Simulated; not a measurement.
# GdSF (P4/nmm): the equilibrium volume, part 3 of 4

At what volume is GdSF (P4/nmm) free of pressure?

DFT r²SCAN, scalar-relativistic, plane waves, PAW (the target; the first runs use scalar-relativistic PBE). The steps go on from the part before.

## (4) Stepping to 16.892 Å³/atom, shape and atoms relaxed

input.yaml

```yaml
crystal:
  lattice:
    - [3.8406774893, 0.0, 0.0]
    - [0.0, 3.8406774893, 0.0]
    - [0.0, 0.0, 6.8711317979]
  atoms:
    - { symbol: Gd, position: [0.5, 0.0, 0.2284443044], spin: 7.62 }
    - { symbol: Gd, position: [0.0, 0.5, 0.7715556956], spin: 7.62 }
    - { symbol: S, position: [0.5, 0.0, 0.6468892317] }
    - { symbol: S, position: [0.0, 0.5, 0.3531107683] }
    - { symbol: F, position: [0.0, 0.0, 0.0] }
    - { symbol: F, position: [0.5, 0.5, 0.0] }
basis:
  ecutwfc: 500
  ecutrho_ratio: 4
kpoints:
  mp_grid: { grid: [6, 6, 4] }
hamiltonian:
  xc: r2scan
scf:
  occupations: { method: gaussian, width: 0.05 }
output:
  forces: true
  stress: true
  eigenvalues: true
  populations: true
magnetization:
  spin_polarized: true
relax:
  f_tol: 0.01
  max_steps: 40
  cell: { stress_tol: 0.1, fix: [volume] }
```

Command:

```bash
dft run input.yaml --threads 4 --pin off --max-ram 8192MiB --backend cpu --events-out ev --progress --plain --runs-dir out
```

The program printed:

```text
Warning: RAYON_NUM_THREADS=4 ignored (pool sized by the plan → 4); use --threads N
Gd: projections on atomic orbitals take those of the free atom [Kr 4d10] 4f7 5s2 5p6 5d1 6s2, of charge +0.00 (hamiltonian.pseudopotentials.projection_atoms); the dataset's partial waves leave at most 2.5e-4 of an orbital's norm unspanned inside its sphere
Engine: dft, x86_64-unknown-linux-gnu
Pseudopotentials: kind: paw
Pseudopotential: Gd, paw, valence charge 18, recommended cutoff 500 eV (meta_gga), Gd.paw
Pseudopotential: S, paw, valence charge 6, recommended cutoff 500 eV (meta_gga), S.paw
Pseudopotential: F, paw, valence charge 7, recommended cutoff 500 eV (meta_gga), F.paw
Functional definition: r2SCAN
  parameter k0 = 0.174
  parameter k1 = 0.065
  parameter a1 = 4.9479
  exchange = r2scan_x(k0 = k0, k1 = k1, a1 = a1)
  correlation = r2scan_c
Crystal: 6 atoms, lattice volume = 101.355 Å³
Basis set: ecut = 500 eV, 2557 PW (Γ), exchange–correlation on 120×120×216 points (64 copies of the dense FFT grid, shifted against one another)
Bands: 47, of which v1, the nominal top of the filled ones, is band 31 counted from 1 (30 counted from 0)
Symmetry: 16 space group operations
Space group: P4/nmm (ITA 129), of the structure as read, at distance tolerance 4.7e-5 Å
Magnetic group: BNS 129.411 (UNI 1071), of the structure as read, at distance tolerance 4.7e-5 Å
k-points: 30 of 144
Non-local potential: Gd, projectors of the file, l = 0: 3, l = 1: 2, l = 2: 2, l = 3: 3
Non-local potential: S, projectors of the file, l = 0: 2, l = 1: 2, l = 2: 2
Non-local potential: F, projectors of the file, l = 0: 2, l = 1: 2, l = 2: 1
PAW form: soft (Blöchl's): semilocal exchange-correlation on the pseudo side does not see the compensation charge
PAW frozen core: Gd, regenerated for the run's functional (the file was generated under x = pbe(κ = 0.804, μ = 0.2195149727645171), c = pbe(β = 0.06672455060314922))
PAW frozen core: S, regenerated for the run's functional (the file was generated under x = pbe(κ = 0.804, μ = 0.2195149727645171), c = pbe(β = 0.06672455060314922))
PAW frozen core: F, regenerated for the run's functional (the file was generated under x = pbe(κ = 0.804, μ = 0.2195149727645171), c = pbe(β = 0.06672455060314922))
PAW one-centre angular grid: Gd, 2702 points (default); XC on 224 Gauss nodes
PAW one-centre angular grid: S, 302 points (default); XC on 160 Gauss nodes
PAW one-centre angular grid: F, 302 points (default); XC on 160 Gauss nodes
Initial density: superposition of atomic densities (chi_scale 0.1, normalization cell, long waves kept (reshape's long-wave potential 0.89 eV rms))
Starting moments: Σ|m| = 15.24 μB on 2 of 6 sites
Initial wavefunctions: pseudopotential atomic-orbital guess
Functional: x = r2scan, c = r2scan; τ floored in thin density (d = 2e-4 eV/Å³)
SCF iter   1: F=—  HF=-22163.486224 eV  |F-HF|=—  |Δ(HF+E_count)|=         —  Δρ=2.09e-1 (↑2.09e-1 ↓2.01e-1)  dr2=2.96e2  dr2_τ=1.68e0  dr2_m=6.92e-2  M=13.752 μB ∫|m|=14.060 μB  β_m=1.00  ethr=3.10e-3  ⟨swp⟩=6.6  Hψ=11331  notcnv=0  defer=1
Mixer restart at iter 1: flushing history
preconditioner: auto → Kerker (q_TF=auto, 2.514 Å⁻¹)  [metal: Δε(μ)=0.012 eV  Ē_g=12.658 eV  σ=0.050 eV  W_gap=0.14  n_scr=36 (ndim 8)  ℏωp=28.1 eV  f_vac=0.000  D(μ)=8.15/eV (n_scr^D=108)]
spin=Collinear: Kerker preconditioning applied to the charge; magnetization (m = ρ↑ − ρ↓) channel mixes plain (no charge-response kernel on spin).
SCF iter   2: F=—  HF=-22139.261790 eV  |F-HF|=—  |Δ(HF+E_count)|=    2.42e1  Δρ=4.24e-2 (↑4.15e-2 ↓4.24e-2)  dr2=1.64e1  dr2_τ=8.54e-1  dr2_m=4.32e-1  M=14.000 μB ∫|m|=14.002 μB  β_m=1.00  ethr=3.10e-3  ⟨swp⟩=4.1  Hψ=8386  notcnv=0  defer=257  κ⁻¹=1.0e0(r=1)
preconditioner: auto → Resta (q_TF=auto, 2.514 Å⁻¹)  ε∞=5.7  [insulator: Δε(μ)=0.937 eV  Ē_g=12.988 eV  σ=0.050 eV  W_gap=1.00  n_scr=36 (ndim 8)  ℏωp=28.1 eV  f_vac=0.000  D(μ)=0.00/eV (n_scr^D=0)  ε∞_Penn≈5.7]
spin=Collinear: Resta preconditioning applied to the charge; magnetization (m = ρ↑ − ρ↓) channel mixes plain (no charge-response kernel on spin).
SCF iter   3: F=—  HF=-22138.687306 eV  |F-HF|=—  |Δ(HF+E_count)|=   5.74e-1  Δρ=2.38e-2 (↑2.35e-2 ↓2.38e-2)  dr2=9.37e0  dr2_τ=3.23e-2  dr2_m=1.33e-2  M=14.000 μB ∫|m|=14.003 μB  β_m=1.00  ethr=3.10e-3  ⟨swp⟩=3.1  Hψ=6120  notcnv=0  defer=259  κ⁻¹=1.1e-2(r=2)
SCF iter   4: F=—  HF=-22137.962748 eV  |F-HF|=—  |Δ(HF+E_count)|=   7.25e-1  Δρ=1.30e-2 (↑1.30e-2 ↓1.19e-2)  dr2=2.91e0  dr2_τ=1.46e-2  dr2_m=1.68e-2  M=14.000 μB ∫|m|=14.016 μB  β_m=1.00  ethr=3.10e-3  ⟨swp⟩=3.4  Hψ=6154  notcnv=0  defer=259  κ⁻¹=2.9e-3(r=3)
SCF iter   5: F=—  HF=-22137.796946 eV  |F-HF|=—  |Δ(HF+E_count)|=   1.66e-1  Δρ=1.19e-2 (↑1.19e-2 ↓1.00e-2)  dr2=6.74e-1  dr2_τ=5.04e-3  dr2_m=9.28e-3  M=14.000 μB ∫|m|=14.131 μB  β_m=1.00  ethr=3.10e-3  ⟨swp⟩=4.0  Hψ=5671  notcnv=0  defer=259  κ⁻¹=1.8e-4(r=4)
SCF iter   6: F=—  HF=-22137.677363 eV  |F-HF|=—  |Δ(HF+E_count)|=   1.20e-1  Δρ=6.44e-3 (↑5.02e-3 ↓6.44e-3)  dr2=1.44e-1  dr2_τ=1.68e-3  dr2_m=2.41e-3  M=14.000 μB ∫|m|=14.257 μB  β_m=1.00  ethr=1.09e-3  ⟨swp⟩=3.4  Hψ=5761  notcnv=0  defer=261  κ⁻¹=4.2e-5(r=5)
SCF iter   7: F=—  HF=-22137.635673 eV  |F-HF|=—  |Δ(HF+E_count)|=   4.17e-2  Δρ=2.70e-3 (↑2.66e-3 ↓2.70e-3)  dr2=3.07e-2  dr2_τ=4.02e-4  dr2_m=3.17e-4  M=14.000 μB ∫|m|=14.283 μB  β_m=1.00  ethr=2.33e-4  ⟨swp⟩=4.0  Hψ=5866  notcnv=0  defer=261  κ⁻¹=8.3e-6(r=6)
SCF iter   8: F=—  HF=-22137.655550 eV  |F-HF|=—  |Δ(HF+E_count)|=   1.99e-2  Δρ=1.55e-3 (↑1.48e-3 ↓1.55e-3)  dr2=6.47e-3  dr2_τ=1.07e-4  dr2_m=9.06e-6  M=14.000 μB ∫|m|=14.252 μB  β_m=1.00  ethr=4.95e-5  ⟨swp⟩=2.8  Hψ=5222  notcnv=0  defer=260  κ⁻¹=6.2e-6(r=7)
SCF iter   9: F=—  HF=-22137.664868 eV  |F-HF|=—  |Δ(HF+E_count)|=   9.32e-3  Δρ=9.10e-4 (↑8.14e-4 ↓9.10e-4)  dr2=3.29e-3  dr2_τ=4.82e-5  dr2_m=3.36e-5  M=14.000 μB ∫|m|=14.228 μB  β_m=1.00  ethr=1.04e-5  ⟨swp⟩=2.0  Hψ=5414  notcnv=0  defer=260  κ⁻¹=7.5e-7(r=8)
SCF iter  10: F=—  HF=-22137.664474 eV  |F-HF|=—  |Δ(HF+E_count)|=   3.94e-4  Δρ=4.27e-4 (↑3.63e-4 ↓4.27e-4)  dr2=7.48e-4  dr2_τ=9.16e-6  dr2_m=2.39e-6  M=14.000 μB ∫|m|=14.232 μB  β_m=1.00  ethr=5.31e-6  ⟨swp⟩=2.5  Hψ=4354  notcnv=0  defer=260  κ⁻¹=1.0e-5(r=8)
SCF iter  11: F=—  HF=-22137.664275 eV  |F-HF|=—  |Δ(HF+E_count)|=   1.99e-4  Δρ=1.41e-4 (↑1.41e-4 ↓1.24e-4)  dr2=6.19e-5  dr2_τ=9.56e-7  dr2_m=3.90e-7  M=14.000 μB ∫|m|=14.233 μB  β_m=1.00  ethr=1.21e-6  ⟨swp⟩=2.0  Hψ=4035  notcnv=0  defer=260  κ⁻¹=2.4e-6(r=8)
SCF iter  12: F=—  HF=-22137.664271 eV  |F-HF|=—  |Δ(HF+E_count)|=   4.15e-6  Δρ=6.97e-5 (↑5.68e-5 ↓6.97e-5)  dr2=9.08e-6  dr2_τ=2.80e-7  dr2_m=3.08e-7  M=14.000 μB ∫|m|=14.233 μB  β_m=1.00  ethr=9.98e-8  ⟨swp⟩=2.2  Hψ=4584  notcnv=0  defer=260  κ⁻¹=3.4e-6(r=8)
SCF iter  13: F=—  HF=-22137.664282 eV  |F-HF|=—  |Δ(HF+E_count)|=   1.11e-5  Δρ=3.16e-5 (↑2.99e-5 ↓3.16e-5)  dr2=2.25e-6  dr2_τ=2.97e-8  dr2_m=3.77e-8  M=14.000 μB ∫|m|=14.233 μB  β_m=1.00  ethr=1.47e-8  ⟨swp⟩=2.0  Hψ=4564  notcnv=0  defer=260  κ⁻¹=6.4e-7(r=8)
SCF iter  14: F=—  HF=-22137.664283 eV  |F-HF|=—  |Δ(HF+E_count)|=   1.07e-6  Δρ=1.76e-5 (↑1.76e-5 ↓1.53e-5)  dr2=7.37e-7  dr2_τ=1.63e-8  dr2_m=6.27e-9  M=14.000 μB ∫|m|=14.234 μB  β_m=1.00  ethr=3.63e-9  ⟨swp⟩=2.4  Hψ=4216  notcnv=0  defer=260  κ⁻¹=2.2e-6(r=8)
SCF iter  15: F=—  HF=-22137.664284 eV  |F-HF|=—  |Δ(HF+E_count)|=   7.74e-7  Δρ=6.05e-6 (↑6.05e-6 ↓5.76e-6)  dr2=4.40e-8  dr2_τ=2.14e-9  dr2_m=5.53e-9  M=14.000 μB ∫|m|=14.234 μB  β_m=1.00  ethr=1.19e-9  ⟨swp⟩=2.0  Hψ=4680  notcnv=0  defer=260  κ⁻¹=2.0e-6(r=8)
SCF iter  16: F=-22137.664284 eV  HF=-22137.664284 eV  |F-HF|=1.09e-8  |Δ(HF+E_count)|=   4.36e-8  Δρ=3.68e-6 (↑3.20e-6 ↓3.68e-6)  dr2=1.51e-8  dr2_τ=6.70e-10  dr2_m=1.68e-10  M=14.000 μB ∫|m|=14.234 μB  ethr=7.09e-11  ⟨swp⟩=11.3  Hψ=14822  notcnv=0
SCF 1 converged in 16 iterations: F = -22137.664284 eV  dr2 = 1.51e-8
relax step   1: F+E_penalty+E_count = -22137.66428405 eV  Δ(F+E_penalty+E_count) = +0.000e0 eV  max|allowed force component| = 1.726e-2 eV/Å  Δτ_max = 0.0000 Å  P = -0.473 GPa  Ω = 101.355 Å³  fix = [volume]  reactions: volume -0.473 GPa  (16 SCF iters, dr2 threshold 1.00e-7 eV, accepted)
[... 15 lines left out ...]
relax step   2: F+E_penalty+E_count = -22137.66413959 eV  Δ(F+E_penalty+E_count) = +1.445e-4 eV  max|allowed force component| = 3.818e-2 eV/Å  Δτ_max = 0.0065 Å  P = -0.501 GPa  Ω = 101.355 Å³  energy of the carried Pulay correction = +1.363e-16 eV  fix = [volume]  (8 SCF iters, dr2 threshold 1.86e-8 eV, rejected (line search))
[... 14 lines left out ...]
relax step   3: F+E_penalty+E_count = -22137.66433672 eV  Δ(F+E_penalty+E_count) = -5.267e-5 eV  max|allowed force component| = 3.553e-4 eV/Å  Δτ_max = 0.0019 Å  P = -0.483 GPa  Ω = 101.355 Å³  fix = [volume]  reactions: volume -0.483 GPa  (10 SCF iters, accepted)
[... 10 lines left out ...]
relax step   4: F+E_penalty+E_count = -22137.66433367 eV  Δ(F+E_penalty+E_count) = +3.044e-6 eV  max|allowed force component| = 3.560e-4 eV/Å  Δτ_max = 0.0000 Å  P = -0.483 GPa  Ω = 101.355 Å³  fix = [volume]  reactions: volume -0.483 GPa  stress off target by 1.05e-2 GPa on what of the cell is left free  SCF on the basis re-selected at this cell (its energy is not comparable with the rows above)  (4 SCF iters)
basis re-selected at this cell: Δ(F+E_penalty+E_count) = +3.044e-6 eV, ΔP = -0.000 GPa vs the last step (what re-selecting the basis moved, of the pressure what is left beyond the Pulay correction that the steps carried, after the strain that the cell walked since its last selection, with what the two solves' SCF thresholds leave and, on support functions, any second-order correction that the steps lacked; it is no measure of the basis error at this ecutwfc). This SCF's stress stands 1.05e-2 GPa from its target on what of the cell is left free (relax.cell.stress_tol is 1.00e-1 GPa) and its largest allowed force component is 3.56e-4 eV/Å (relax.f_tol is 1.00e-2 eV/Å): within both
SCF converged after 4 iterations
Stability not checked: this state was not tested for a lower state beside it, because the mixer in use, unlike msr1, does not test its closes by its own steps (another_mixer; see scf.mixing.algorithm and scf.lower_state_search)
Magnetization: 14.0000 μB (38.0000 up, 24.0000 down)
Absolute magnetization: 14.2343 μB (∫|ρ↑−ρ↓|, with the PAW one-centre terms)
Spin contamination: 0.0274 ħ² per cell (⟨S²⟩ above its minimum at these occupations)
Per-site moments (μB) at R_I (Å): [(6.92258077218648, 1.0234394499712711), (6.922580772186481, 1.0234394499712711), (-0.04238591338979214, 1.1747240362042486), (-0.042385913389793986, 1.1747240362042486), (-0.005161975146359127, 1.0234394499712711), (-0.005161975146359357, 1.0234394499712711)]
Free energy (F): -22137.664334 eV
Harris-Foulkes:  -22137.664334 eV  (|F-HF|=7.28e-12)
Internal energy: -22137.664334 eV  (E = F + TS)
E sigma→0 (E₀):  -22137.664334 eV
Fermi energy:    11.513098 eV
--- Per-component energies (eV) ---
  E_band       = -65.554463
  E_kinetic    = 1436.842822
  E_local      = -5613.448887  (includes V_loc(G=0)·N_el)
  E_nonlocal   = 773.594443
  E_hartree    = 2307.075370
  E_xc         = -798.058448
  E_vxc        = -992.163719  (∫ρ·V_xc dr)
  E_paw        = -14562.070606  (= ΣΔE_a)
  E_vpaw       = -339.941420  (= ΣTr[D̂ρ^β])
  E_aug_tail   = 0.002125  (compensation charges beyond the density's cutoff)
  E_vtau       = 55.409289  (kinetic-family band-sum trace: ∫τ·v_τ [+ j·A + Jᵃ·Aᵃ] dr)
  E_ewald      = -5681.997485
  E_core_change = 0.396334  (= ΣΔE_core)
  E_smearing   = -0.000000  (= −TS)
  E_closure    = -0.000000  (closes the sum)
  Σ components = -22137.664334   (vs F -22137.664334, Δ=0.00e0)
--- Forces (eV/Å), atoms counted from 1 ---
  atom   1  Gd    -0.00000000     0.00000000     0.00010295
  atom   2  Gd     0.00000000    -0.00000000    -0.00010295
  atom   3  S      0.00000000    -0.00000000    -0.00035598
  atom   4  S     -0.00000000     0.00000000     0.00035598
  atom   5  F     -0.00000000     0.00000000     0.00000000
  atom   6  F      0.00000000    -0.00000000    -0.00000000
  max |Σ_I F_I| component: 1.63e-19 eV/Å
--- Stress (GPa, compression-positive) ---
       -0.477697       0.000000      -0.000000
        0.000000      -0.477697       0.000000
       -0.000000       0.000000      -0.493505
  P = ⅓ Tr σ = -0.4830 GPa (-4.830 kbar)
--- Band table (eV; the first three rows and the last of 60) ---
  k-point 0 ↑: bands = ["-35.2472", "-35.2354", "-15.0642", "-14.1510", "-11.8987", "-11.8987", "-11.8979", "-11.8493", "-11.8493", "-11.5053", "-1.6539", "-0.8318", "4.2512", "4.2512", "4.5740", "4.6657", "5.7117", "5.7117", "6.3186", "6.3186", "6.3712", "6.3834", "6.3937", "6.3989", "6.3989", "6.4034", "6.4632", "6.4632", "6.5364", "6.5673", "6.6331", "6.6331", "7.8247", "9.1660", "9.1660", "10.4859", "10.7851", "10.7851", "12.2399", "14.0095", "14.5842", "14.8405", "15.1062", "15.3679", "16.4511", "16.4511", "16.8592"]
[... 3 lines left out ...]
--- Relaxed structure (3 steps of the walk, 2 accepted, 1 SCFs on fresh bases) ---
  F+E_penalty+E_count = -22137.66433367 eV   max|allowed force component| = 3.560e-4 eV/Å   (the final SCF, on the basis selected at the relaxed cell)
  cell:  # Å, volume = 101.3547 Å³
    - [3.8406449793160444, 4.957739396010099e-35, -6.345906426892927e-34]
    - [4.957739396010099e-35, 3.8406449793160444, -9.915478792020198e-35]
    - [-1.1353090583054692e-33, -1.7739204036022955e-34, 6.871248122804352]
  atoms:
    - { symbol: Gd, position: [0.49999999999999994, 1.3363823550460978e-51, 0.22863412782882397] }
    - { symbol: Gd, position: [-2.0893991031452266e-35, 0.49999999999999994, 0.771365872171176] }
    - { symbol: S, position: [0.49999999999999994, 0.0, 0.6466153166071151] }
    - { symbol: S, position: [4.805617937234022e-35, 0.49999999999999994, 0.3533846833928848] }
    - { symbol: F, position: [-2.089399103145227e-35, 0.0, 1.7284733199292942e-34] }
    - { symbol: F, position: [0.49999999999999994, 0.49999999999999994, -1.9153353004621908e-34] }
--- Löwdin populations: 6 sites ---
  site symbol       q [e]    m [muB]
     0     Gd     17.0631     7.0419
     1     Gd     17.0631     7.0419
     2      S      6.4134    -0.0468
     3      S      6.4134    -0.0468
     4      F      7.4570    -0.0012
     5      F      7.4570    -0.0012
  spilling = 0.002147 (of n_electrons = 62.000000)
```

Wall time 46 s (4 threads of Intel Xeon Platinum 8488C (Sapphire Rapids), shared host); peak memory 0.92 GiB.

How the relaxation went:

```tsv
step	energy from step 1 (meV/atom)	largest force component (eV/Å)	pressure (GPa)	volume (Å³/atom)
1	0.0	0.017	-0.47	16.892
2	0.0	0.038	-0.50	16.892
3	0.0	0.000	-0.48	16.892
4	0.0	0.000	-0.48	16.892
```

Step 1 is the start. Step 2 was tried and not accepted. Step 4 repeats the geometry before it on a plane-wave basis chosen anew for the final cell, which leaves the energy as it was.

In short: volume 16.892 Å³/atom, pressure -0.48 GPa, gap on the mesh 1.45 eV, moments in the atoms' spheres Gd 6.92 μB.

(Continued in part 4 of 4.)
